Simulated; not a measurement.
**SnF3: properties of a relaxed candidate**

Aim: for this structure of SnF3, see whether it has a gap, which orbitals make up the states near it and how charge is shared, tighten the relaxation and compute its phonons.

The COD cell was measured well above room temperature, so it is larger than a cold one.

Method: DFT PBE, scalar-relativistic, plane waves, PAW.

1 further run of the same task is left out (set aside as unsound or not needed).

## Step 1: Starting point

The structure is cubic, space group Fm-3m (No. 225). Conventional cell: a = 8.800 Å, b = 8.800 Å, c = 8.800 Å, α = 90.00°, β = 90.00°, γ = 90.00°. Sn (site symmetry m-3m) has 6 F at 2.39 Å as nearest neighbours. Around Sn (site symmetry m-3m) lie 6 F at 2.01 Å. F (site symmetry 4mm) is surrounded by 2 Sn at 2.01 to 2.39 Å.

Structure file:

```cif
data_structure
_symmetry_space_group_name_H-M 'Fm-3m'
_symmetry_Int_Tables_number 225
_cell_length_a 8.8004
_cell_length_b 8.8004
_cell_length_c 8.8004
_cell_angle_alpha 90.000
_cell_angle_beta 90.000
_cell_angle_gamma 90.000
_cell_volume 681.56
loop_
_atom_site_label
_atom_site_type_symbol
_atom_site_symmetry_multiplicity
_atom_site_Wyckoff_symbol
_atom_site_fract_x
_atom_site_fract_y
_atom_site_fract_z
_atom_site_occupancy
Sn1 Sn 4 a 0.00000 0.00000 0.00000 1
Sn2 Sn 4 b 0.50000 0.00000 0.00000 1
F1 F 24 e 0.27195 0.00000 0.00000 1
```

At a tolerance of 0.02 Å it has space group Fm-3m (No. 225); it has 21.30 Å³/atom, an uncorrected energy of -2.41 eV/atom over the elements.

## Step 2: Static run: bands, density of states and charges

The input, input.yaml:

```yaml
crystal:
  lattice:
    - [0.0, 4.400188388, 4.400188388]
    - [4.400188388, 0.0, 4.400188388]
    - [4.400188388, 4.400188388, 0.0]
  atoms:
    - { symbol: Sn, position: [0.0, 0.0, 0.0] }
    - { symbol: Sn, position: [0.5, 0.5, 0.5] }
    - { symbol: F, position: [0.728049148, 0.271950852, 0.271950852] }
    - { symbol: F, position: [0.271950852, 0.728049148, 0.271950852] }
    - { symbol: F, position: [0.271950852, 0.728049148, 0.728049148] }
    - { symbol: F, position: [0.728049148, 0.271950852, 0.728049148] }
    - { symbol: F, position: [0.271950852, 0.271950852, 0.728049148] }
    - { symbol: F, position: [0.728049148, 0.728049148, 0.271950852] }
basis:
  ecutwfc: 420
kpoints:
  mp_grid: { grid: [6, 6, 6] }
  band_path:
    path:
      - [[0.0, 0.0, 0.0], [0.5, 0.0, 0.5], [0.625, 0.25, 0.625]]
      - [[0.375, 0.375, 0.75], [0.0, 0.0, 0.0], [0.5, 0.5, 0.5], [0.5, 0.25, 0.75], [0.5, 0.0, 0.5]]
    npoints: 14
hamiltonian:
  xc: pbe
scf:
  occupations: { method: gaussian, width: 0.02 }
  n_extra_bands: 20
output:
  forces: true
  stress: true
  eigenvalues: true
  populations: true
  dos: { projected: true, de: 0.02, nscf_kmesh: { grid: [9, 9, 9] } }
  bader: true
  write_density: true
  write_potential: true
  elf: true
  volumetric_format: npy
```

The run is started by

```console
dft run input.yaml --threads 1 --pin off --max-ram 2560MiB --backend cpu --events-out ev --progress --plain --runs-dir out
```

Log:

```text
Warning: RAYON_NUM_THREADS=1 ignored (pool sized by the plan → 1); use --threads N
scf.n_extra_bands = 20 over 35 filled bands (N_el = 70.0): the run solves 55 bands
Engine: dft, x86_64-unknown-linux-gnu
Pseudopotentials: kind: paw
Pseudopotential: Sn, paw, valence charge 14, recommended cutoff 420 eV (normal), Sn.paw
Pseudopotential: F, paw, valence charge 7, recommended cutoff 420 eV (normal), F.paw
Functional definition: PBE
  parameter kappa = 0.804
  parameter beta = 0.06672455060314922
  exchange = pbe_x(kappa = kappa, mu = beta*pi^2/3)
  correlation = pbe_c(beta = beta)
Crystal: 8 atoms, lattice volume = 170.390 Å³
Basis set: ecut = 420 eV, 3383 PW (Γ), exchange–correlation on 90×90×90 points (8 copies of the dense FFT grid, shifted against one another)
Bands: 55, of which v1, the nominal top of the filled ones, is band 35 counted from 1 (34 counted from 0)
Symmetry: 48 space group operations
Space group: Fm-3m (ITA 225), of the structure as read, at distance tolerance 5.5e-5 Å
k-points: 16 of 216
Non-local potential: Sn, projectors of the file, l = 0: 2, l = 1: 2, l = 2: 2, l = 3: 2
Non-local potential: F, projectors of the file, l = 0: 2, l = 1: 2, l = 2: 1
PAW form: soft (Blöchl's): semilocal exchange-correlation on the pseudo side does not see the compensation charge
PAW one-centre angular grid: Sn, 590 points (default); XC on 64 Gauss nodes
PAW one-centre angular grid: F, 110 points (default); XC on 64 Gauss nodes
Initial density: superposition of atomic densities (neutral atoms: chi_scale 0, normalization atom), corrected by the library's trained network
Initial wavefunctions: pseudopotential atomic-orbital guess
Functional: x = pbe(κ = 0.804, μ = 0.2195149727645171), c = pbe(β = 0.06672455060314922)
SCF iter   1: F=—  HF=-16901.292411 eV  |F-HF|=—  |Δ(HF+E_count)|=         —  Δρ=1.62e-3  dr2=4.87e-3  ethr=1.77e-3  ⟨swp⟩=6.3  Hψ=4052  notcnv=0  defer=114
preconditioner: auto → Resta (q_TF=auto, 2.352 Å⁻¹)  ε∞=2.1  [insulator: Δε(μ)=2.829 eV  Ē_g=22.264 eV  σ=0.020 eV  W_gap=1.00  n_scr=26 (ndim 8)  ℏωp=23.8 eV  f_vac=0.364  D(μ)=0.00/eV (n_scr^D=0)  ε∞_Penn≈2.1  vacuum switching on, ρ_ref=3.6e-2 e/Å³]
SCF iter   2: F=—  HF=-16901.293653 eV  |F-HF|=—  |Δ(HF+E_count)|=   1.24e-3  Δρ=7.86e-4  dr2=7.52e-4  ethr=6.96e-6  ⟨swp⟩=2.4  Hψ=1677  notcnv=0  defer=249
SCF iter   3: F=—  HF=-16901.293881 eV  |F-HF|=—  |Δ(HF+E_count)|=   2.28e-4  Δρ=3.01e-4  dr2=1.47e-4  ethr=1.07e-6  ⟨swp⟩=2.0  Hψ=987  notcnv=0  defer=249
SCF iter   4: F=—  HF=-16901.293788 eV  |F-HF|=—  |Δ(HF+E_count)|=   9.27e-5  Δρ=7.24e-5  dr2=6.60e-6  ethr=2.10e-7  ⟨swp⟩=2.0  Hψ=1001  notcnv=0  defer=249
SCF iter   5: F=—  HF=-16901.293882 eV  |F-HF|=—  |Δ(HF+E_count)|=   9.37e-5  Δρ=1.96e-5  dr2=4.38e-7  ethr=9.42e-9  ⟨swp⟩=2.0  Hψ=1158  notcnv=0  defer=249
SCF iter   6: F=-16901.293882 eV  HF=-16901.293882 eV  |F-HF|=5.10e-9  |Δ(HF+E_count)|=   9.16e-8  Δρ=3.79e-6  dr2=1.49e-8  ethr=1.43e-10  ⟨swp⟩=20.8  Hψ=8294  notcnv=0
SCF 1 converged in 6 iterations: F = -16901.293882 eV  dr2 = 1.49e-8
NSCF: frozen V_eff on 86 k-points
NSCF: frozen V_eff on 35 k-points
WARN: The input density's exchange-correlation potential varies sharply where the density is thin. Do not read a vacuum level from v_tot or v_xc, or from such a field of the output density. On a cell that repeats whose density bears no net charge and no dipole along the vacuum's axis use v_es (v_loc + v_h of the components); under efield.dipole_correction with no amplitude use v_es + v_field, which holds any external_charges[].barrier, or the levels of the report's work_function block, which leave it out; under a non-zero efield.amplitude the vacuum is tilted and has no level; on a cell that repeats and bears such a dipole with no correction it is tilted too, and efield.dipole_correction with no amplitude gives each side of its ramp a level where efield: is served; in a cell that repeats whose density bears a net charge (total_charge, or a fill off its count) it is curved and has none; of a slab under crystal.periodic whose density bears no net charge use v_es, which has a level on each side, short of where the two are joined; of another it falls or rises all the way out and has none; of a slab beside external_charges read slab_vacuum_level instead, which it has where they leave it neutral. The grid or the basis barely resolves most such structure, and the values can differ between equally converged runs; as a rule a tighter scf.convergence.dr2_threshold does not remove it. Where the density itself ripples (under the LDA too) a higher basis.ecutwfc lessens it. The files hold the spikes' plane waves up to the density's cutoff. Files: v_tot and the like, and their columns of v_z.tsv (output.write_potential); v_xc and the like, and their columns of v_comp_z.tsv (output.write_potential_components); where files of the output density stand in their place, no point of their own thin density is over the threshold below, and this is of outcome.potential() and, of a run that writes arrays (npy), the arrays of these names. Measured: with its Gaussian average of σ = 0.25 Å subtracted twice, the exchange-correlation potential is over 0.1 eV at 480 of the grid points where the equally averaged density (valence and model cores) is under 1e-3 e/Å³, and 2.03 eV at the most among them, at an averaged density of 5.6e-4 e/Å³. See output.write_potential in the manual, Limitations
SCF converged after 6 iterations
Free energy (F): -16901.293882 eV
Harris-Foulkes:  -16901.293882 eV  (|F-HF|=5.10e-9)
Internal energy: -16901.293882 eV  (E = F + TS)
E sigma→0 (E₀):  -16901.293882 eV
Fermi energy:    2.204783 eV
--- Per-component energies (eV) ---
  E_band       = -741.527281
  E_kinetic    = 1606.869249
  E_local      = -7881.283298  (includes V_loc(G=0)·N_el)
  E_nonlocal   = 377.830323
  E_hartree    = 3535.428117
  E_xc         = -1238.837951
  E_vxc        = -799.140419  (∫ρ·V_xc dr)
  E_paw        = -9482.423926  (= ΣΔE_a)
  E_vpaw       = -1116.677346  (= ΣTr[D̂ρ^β])
  E_aug_tail   = 0.012384  (compensation charges beyond the density's cutoff)
  E_ewald      = -3818.888779
  E_smearing   = -0.000000  (= −TS)
  E_closure    = -0.000000  (closes the sum)
  Σ components = -16901.293882   (vs F -16901.293882, Δ=0.00e0)
--- Forces (eV/Å), atoms counted from 1 ---
  atom   1  Sn    -0.00000000     0.00000000     0.00000000
  atom   2  Sn     0.00000000    -0.00000000     0.00000000
  atom   3  F      0.00767401    -0.00000000     0.00000000
  atom   4  F      0.00000000     0.00767401     0.00000000
  atom   5  F     -0.00767401     0.00000000    -0.00000000
  atom   6  F     -0.00000000    -0.00767401    -0.00000000
  atom   7  F      0.00000000     0.00000000     0.00767401
  atom   8  F      0.00000000     0.00000000    -0.00767401
  max |Σ_I F_I| component: 4.19e-18 eV/Å
--- Stress (GPa, compression-positive) ---
        0.030268      -0.000000      -0.000000
       -0.000000       0.030268       0.000000
       -0.000000       0.000000       0.030268
  P = ⅓ Tr σ = 0.0303 GPa (0.303 kbar)
--- Band table (eV; the first three rows and the last of 16) ---
  k-point 0: bands = ["-21.9589", "-21.9589", "-21.6170", "-21.1255", "-21.1255", "-21.1255", "-19.5487", "-19.5487", "-19.5487", "-19.1939", "-19.1939", "-19.0514", "-19.0514", "-19.0514", "-18.3567", "-18.3567", "-7.4862", "-4.5719", "-4.5719", "-4.5719", "-2.6079", "-2.6079", "-2.6079", "-2.4079", "-2.4079", "-1.9808", "-1.9808", "-1.9808", "-1.8587", "-1.8587", "-1.8587", "-1.5586", "-1.4053", "-1.4053", "-1.4053", "5.7467", "6.2072", "6.2072", "6.2072", "8.0186", "10.1331", "11.0267", "11.0267", "11.0267", "11.5845", "11.5845", "11.5845", "13.2642", "13.2642", "15.2157", "15.2157", "15.2157", "16.8028", "16.8028", "16.8028"]
  k-point 1: bands = ["-21.9532", "-21.9532", "-21.6038", "-21.1424", "-21.1424", "-21.1407", "-19.5487", "-19.5487", "-19.5487", "-19.1451", "-19.1451", "-19.0514", "-19.0514", "-19.0514", "-18.3972", "-18.3972", "-7.3611", "-4.8698", "-4.4726", "-4.4726", "-2.6015", "-2.5902", "-2.5902", "-2.5146", "-2.5146", "-2.2564", "-1.9871", "-1.9871", "-1.8784", "-1.8784", "-1.8390", "-1.4458", "-1.4458", "-1.4264", "-0.9721", "4.9418", "6.3746", "6.3746", "6.9502", "8.0900", "9.9681", "10.7479", "10.7479", "11.0853", "11.6956", "11.6956", "12.0898", "13.4480", "13.4480", "14.4782", "15.0564", "15.0564", "17.2057", "17.2057", "17.2478"]
  k-point 2: bands = ["-21.9411", "-21.9411", "-21.5744", "-21.1761", "-21.1761", "-21.1743", "-19.5486", "-19.5486", "-19.5486", "-19.0515", "-19.0515", "-19.0515", "-19.0286", "-19.0286", "-18.4980", "-18.4980", "-7.0166", "-5.5044", "-4.2213", "-4.2213", "-2.8585", "-2.8585", "-2.5806", "-2.4631", "-2.4631", "-2.4438", "-2.0580", "-2.0580", "-1.8768", "-1.8768", "-1.7925", "-1.5211", "-1.5211", "-1.4767", "-0.1584", "4.0506", "6.7346", "6.7346", "7.5659", "8.3581", "9.8680", "10.2711", "10.2711", "11.1862", "12.0059", "12.0059", "12.9132", "13.3201", "13.3201", "13.6012", "15.3534", "15.3534", "16.0991", "17.4097", "17.4097"]
  k-point 15: bands = ["-21.9666", "-21.9470", "-21.5906", "-21.1762", "-21.1298", "-21.1285", "-19.5486", "-19.5485", "-19.5485", "-19.1150", "-19.0515", "-19.0514", "-19.0514", "-19.0322", "-18.5383", "-18.4285", "-6.5519", "-5.4060", "-4.4427", "-4.3928", "-3.7315", "-2.7155", "-2.5989", "-2.5156", "-2.2477", "-2.2177", "-2.1983", "-2.0836", "-1.9326", "-1.9278", "-1.9155", "-1.6814", "-1.6021", "-1.4687", "0.7801", "4.5249", "6.2754", "6.3330", "7.1278", "9.6857", "9.8098", "9.9766", "10.7862", "11.2352", "11.5191", "12.6173", "13.1895", "13.2470", "13.2976", "14.3899", "15.1397", "15.3944", "15.6560", "15.8897", "16.7472"]
--- Löwdin populations: 8 sites ---
  site symbol       q [e]
     0     Sn     12.6975
     1     Sn     11.9762
     2      F      7.5126
     3      F      7.5126
     4      F      7.5126
     5      F      7.5126
     6      F      7.5126
     7      F      7.5126
  spilling = 0.003579 (of n_electrons = 70.000000)
--- Bader charges: 8 sites ---
  site symbol  charge [e]  shift [e]
     0     Sn      1.7566     0.0007
     1     Sn      2.7030     0.0154
     2      F     -0.7433     0.0024
     3      F     -0.7433     0.0024
     4      F     -0.7433     0.0024
     5      F     -0.7433     0.0024
     6      F     -0.7433     0.0024
     7      F     -0.7433     0.0024
  estimated error of the sums over rays = 3.7e-4 e
```

It took 76 s on 1 thread of AMD EPYC 7R43 (Zen 3), shared host; peak memory 0.72 GiB.

Per atom:

| atom | Löwdin electrons | Bader charge (e) | Bader volume (Å³) |
| --- | --- | --- | --- |
| Sn1 | 12.70 | +1.76 | 20.5 |
| Sn2 | 11.98 | +2.70 | 10.2 |
| F3 | 7.51 | -0.74 | 17.9 |
| F4 | 7.51 | -0.74 | 17.9 |
| F5 | 7.51 | -0.74 | 17.9 |
| F6 | 7.51 | -0.74 | 17.9 |
| F7 | 7.51 | -0.74 | 17.9 |
| F8 | 7.51 | -0.74 | 17.9 |

The Löwdin counts miss 0.25 of the 70 electrons, which the atomic orbitals do not span, so they are no charges.

From bands.tsv, the levels nearest the gap at the path's corners, in eV from the valence-band top:

| point | band 32 | band 33 | band 34 | band 35 | band 36 | band 37 | band 38 | band 39 |
| --- | --- | --- | --- | --- | --- | --- | --- | --- |
| Γ | -2.34 | -2.19 | -2.19 | -2.19 | 4.97 | 5.43 | 5.43 | 5.43 |
| X | -2.46 | -2.46 | -2.19 | 0.00 | 4.26 | 5.46 | 5.58 | 5.58 |
| U | -2.44 | -2.39 | -2.25 | -0.04 | 3.59 | 5.50 | 5.86 | 6.25 |
| K | -2.44 | -2.39 | -2.25 | -0.04 | 3.59 | 5.50 | 5.86 | 6.25 |
| Γ | -2.34 | -2.19 | -2.19 | -2.19 | 4.97 | 5.43 | 5.43 | 5.43 |
| L | -2.34 | -2.34 | -2.29 | -0.53 | 2.85 | 6.15 | 6.15 | 6.94 |
| W | -2.46 | -2.31 | -2.31 | 0.00 | 3.62 | 5.52 | 5.52 | 6.58 |
| X | -2.46 | -2.46 | -2.19 | 0.00 | 4.26 | 5.46 | 5.58 | 5.58 |

Highest filled and lowest empty level along the path:

```
distance (1/Å)  highest filled (eV)  lowest empty (eV)
          0.00                -2.19               4.97
          0.20                -1.73               4.32
          0.41                -0.79               3.97
          0.61                -0.10               4.15
          0.75                 0.00               4.23
          0.82                 0.00               4.07
          0.89                -0.01               3.83
          0.97                -0.04               3.59
          1.13                -0.27               3.30
          1.34                -1.01               3.58
          1.56                -1.92               4.39
          1.77                -2.19               4.88
          1.94                -1.69               4.09
          2.12                -0.99               3.32
          2.30                -0.55               2.87
          2.45                -0.47               2.92
          2.59                -0.26               3.19
          2.74                -0.06               3.51
          2.87                 0.00               3.63
          2.97                 0.00               3.76
          3.08                 0.00               4.02
          3.18                 0.00               4.25
```

States per cell in windows of 1 eV, from dos.tsv and pdos.tsv (zero at the valence-band top):

```
from  to  total  Sn 5s  Sn 5p   F 2p
  -8  -7   1.84   0.59   0.03   1.13
  -7  -6   1.55   0.51   0.06   0.96
  -6  -5   3.36   0.10   0.45   2.75
  -5  -4   2.37   0.08   0.24   1.99
  -4  -3  10.52   0.07   0.35   9.90
  -3  -2  16.20   0.01   0.10  16.01
  -2  -1   0.30   0.17   0.01   0.09
  -1   0   1.69   0.88   0.04   0.69
   0   1   0.01   0.00   0.00   0.00
   1   2   0.00   0.00   0.00   0.00
   2   3   0.05   0.02   0.02   0.01
   3   4   1.81   0.76   0.51   0.40
   4   5   0.13   0.06   0.03   0.03
   5   6   3.58   0.02   3.00   0.29
   6   7   2.42   0.34   1.56   0.43
   7   8   0.80   0.01   0.32   0.04
```

Below -8 eV lie 32 or so more states.

Axes a, b and c in the maps are those of this run's conventional cell (a, b, c = 8.800, 8.800, 8.800 Å).

Density in a lattice plane of the grid's cell (edges 8.80 and 8.80 Å, at 0.000 of the third edge), which holds Sn and F.

Values in e/Å³, 12 rows by 12 columns:
```
 1.88  0.42  0.14  0.88  0.44  0.38  1.84  0.38  0.44  0.88  0.14  0.42
 0.45  0.14  0.02  0.03  0.04  0.44  3.18  0.44  0.04  0.03  0.02  0.14
11.03  0.88  0.03  0.00  0.03  0.88 11.03  0.88  0.03  0.00  0.03  0.88
 3.18  0.44  0.04  0.03  0.02  0.14  0.45  0.14  0.02  0.03  0.04  0.44
 1.84  0.38  0.44  0.88  0.14  0.42  1.88  0.42  0.14  0.88  0.44  0.38
17.09  1.84  3.18 11.03  0.45  1.88 16.41  1.88  0.45 11.03  3.18  1.84
 1.84  0.38  0.44  0.88  0.14  0.42  1.88  0.42  0.14  0.88  0.44  0.38
 3.18  0.44  0.04  0.03  0.02  0.14  0.45  0.14  0.02  0.03  0.04  0.44
11.03  0.88  0.03  0.00  0.03  0.88 11.03  0.88  0.03  0.00  0.03  0.88
 0.45  0.14  0.02  0.03  0.04  0.44  3.18  0.44  0.04  0.03  0.02  0.14
 1.88  0.42  0.14  0.88  0.44  0.38  1.84  0.38  0.44  0.88  0.14  0.42
16.41  1.88  0.45 11.03  3.18  1.84 17.09  1.84  3.18 11.03  0.45  1.88
```
Columns run along the first of these edges and rows up along the second, over one cell in 12 and 12 even steps from the bottom left corner. Atoms in the plane (fractional): Sn at (0.00, 0.00), Sn at (0.50, 0.50), Sn at (0.00, 0.50), Sn at (0.50, 0.00), F at (0.27, 0.00), F at (0.77, 0.50), F at (0.23, 0.50), F at (0.73, 0.00), F at (0.00, 0.27), F at (0.50, 0.77), F at (0.00, 0.73), F at (0.50, 0.23).

ELF in the same plane.

Ten even steps from ' ' (0.00) to '@' (0.81):
```
  ::==::--@@@@@@%%--::..  ..::--%%@@@@@@--::==::
--==--....++%%##==....::::::....==##%%++....--==
......      ::..    ==##%%##==    ..::      ....
@@%%**::          ==@@@@##@@@@==          ::**%%
##@@@@++..      ..++@@@@##@@@@++..      ..++@@@@
##@@@@==          ::**%%@@%%**::          ==@@@@
%%##==    ..::      ..........      ::..    ==##
::::....==##%%++....--==--==--....++%%##==....::
  ..::--%%@@@@@@--::==::  ::==::--@@@@@@%%--::..
    ..==@@**##@@==::--      --::==@@##**@@==..  
  ..::--%%@@@@@@--::==::  ::==::--@@@@@@%%--::..
::::....==##%%++....--==--==--....++%%##==....::
%%##==    ..::      ..........      ::..    ==##
##@@@@==          ::**%%@@%%**::          ==@@@@
##@@@@++..      ..++@@@@##@@@@++..      ..++@@@@
@@%%**::          ==@@@@##@@@@==          ::**%%
......      ::..    ==##%%##==    ..::      ....
--==--....++%%##==....::::::....==##%%++....--==
  ::==::--@@@@@@%%--::..  ..::--%%@@@@@@--::==::
    --::==@@##**@@==..      ..==@@**##@@==::--  
```
Columns run along the first of these edges and rows up along the second, over one cell in 24 and 20 even steps from the bottom left corner. Atoms in the plane (fractional): Sn at (0.00, 0.00), Sn at (0.50, 0.50), Sn at (0.00, 0.50), Sn at (0.50, 0.00), F at (0.27, 0.00), F at (0.77, 0.50), F at (0.23, 0.50), F at (0.73, 0.00), F at (0.00, 0.27), F at (0.50, 0.77), F at (0.00, 0.73), F at (0.50, 0.23).

Both are smooth fields of the valence electrons: close to the nuclei they are not physical.

Maxima of ELF outside the ion cores: 0.83 beside F, off the lines to its neighbours, 0.6 Å from F.

## Step 3: A run with other settings

Changes to input.yaml since step 2:

```diff
@@ -17,8 +17,3 @@
 kpoints:
-  mp_grid: { grid: [6, 6, 6] }
-  band_path:
-    path:
-      - [[0.0, 0.0, 0.0], [0.5, 0.0, 0.5], [0.625, 0.25, 0.625]]
-      - [[0.375, 0.375, 0.75], [0.0, 0.0, 0.0], [0.5, 0.5, 0.5], [0.5, 0.25, 0.75], [0.5, 0.0, 0.5]]
-    npoints: 14
+  mp_grid: { grid: [0, 6, 6] }
 hamiltonian:
@@ -27,13 +22,6 @@
   occupations: { method: gaussian, width: 0.02 }
-  n_extra_bands: 20
+  max_iter: 80
 output:
   forces: true
+  eigenvalues: true
   stress: true
-  eigenvalues: true
-  populations: true
-  dos: { projected: true, de: 0.02, nscf_kmesh: { grid: [9, 9, 9] } }
-  bader: true
-  write_density: true
-  write_potential: true
-  elf: true
-  volumetric_format: npy
```

The run is started by

```console
dft run input.yaml --threads 1 --pin off --max-ram 2560MiB --backend cpu --events-out ev --progress --plain --runs-dir out
```

Log:

```text
Error: invalid value for `kpoints.mp_grid.grid`: each dimension must be in 1..=255
```

Run time: 0.07 s. Hardware: 1 thread of AMD EPYC 7R43 (Zen 3), shared host; peak memory 0.093 GiB.

## Step 4: Why it ended so

The program refused the input before any cycle. It says: «invalid value for `kpoints.mp_grid.grid`: each dimension must be in 1..=255»

Look at the input: kpoints.mp_grid.grid is [0, 6, 6]. No mesh follows from the k-point block as it stands.

What to do: set kpoints.mp_grid.grid to [6, 6, 6].

[end of part 1 of 3]
